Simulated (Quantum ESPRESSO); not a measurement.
HfN: zone-centre phonons under several settings

```xyz
2
Lattice="0.0000 2.2560 2.2560 2.2560 0.0000 2.2560 2.2560 2.2560 0.0000" Properties=species:S:1:pos:R:3 pbc="T T T"
Hf    0.0000    0.0000    0.0000
N     2.2560    2.2560    2.2560
```

All runs used Quantum ESPRESSO 7.5; k mesh 8 × 8 × 8; given cell, atoms relaxed; no spin polarisation; occupations cold, width 0.2 eV.

| level | potentials | cutoff (eV) | pressure (GPa) | lowest optical mode without the field (cm⁻¹) |
| --- | --- | --- | --- | --- |
| PBE | GBRV 1.5 PBE | 612 | 5.8 | 508 |
| PBE | JTH 2.0 PBE | 707 | 4.3 | 497 |
| PBE | SPMS 1.0 PBE | 1197 | 6.1 | 502 |
| PBE | SSSP 1.3 efficiency PBE | 816 | 6.0 | 502 |
| PBE | PseudoDojo 0.4.1 SR PBE standard | 1143 | 6.1 | 502 |
| PBE | SG15 PBE 1.2 | 1197 | 7.0 | 510 |
| PBE | unnamed-code NC SR PBE | 1238 | ? | ? |

Problem. What stands in the row left open?

Solution. Pressure 7.0 GPa; lowest optical mode without the field 503 cm⁻¹.

Caveats: the mesh is thin for the phonons of a metal; the cell is more than 3 GPa from zero pressure, which shifts response properties; before the sum rule the acoustic modes lie tens of cm⁻¹ from zero, a sign that the density grid also shifts the optical modes (some runs).

For the row left open. Caveat: the mesh is thin for the phonons of a metal; the cell is more than 3 GPa from zero pressure, which shifts response properties.

The runs don't all hold the same shells in valence.

Cost: 7 timed runs behind this (PBE phonon) took 63 s to 7.8 min of wall time each (median 2.4 min), on one thread of Arm Neoverse V2. The hosts were shared, so the times are rough.
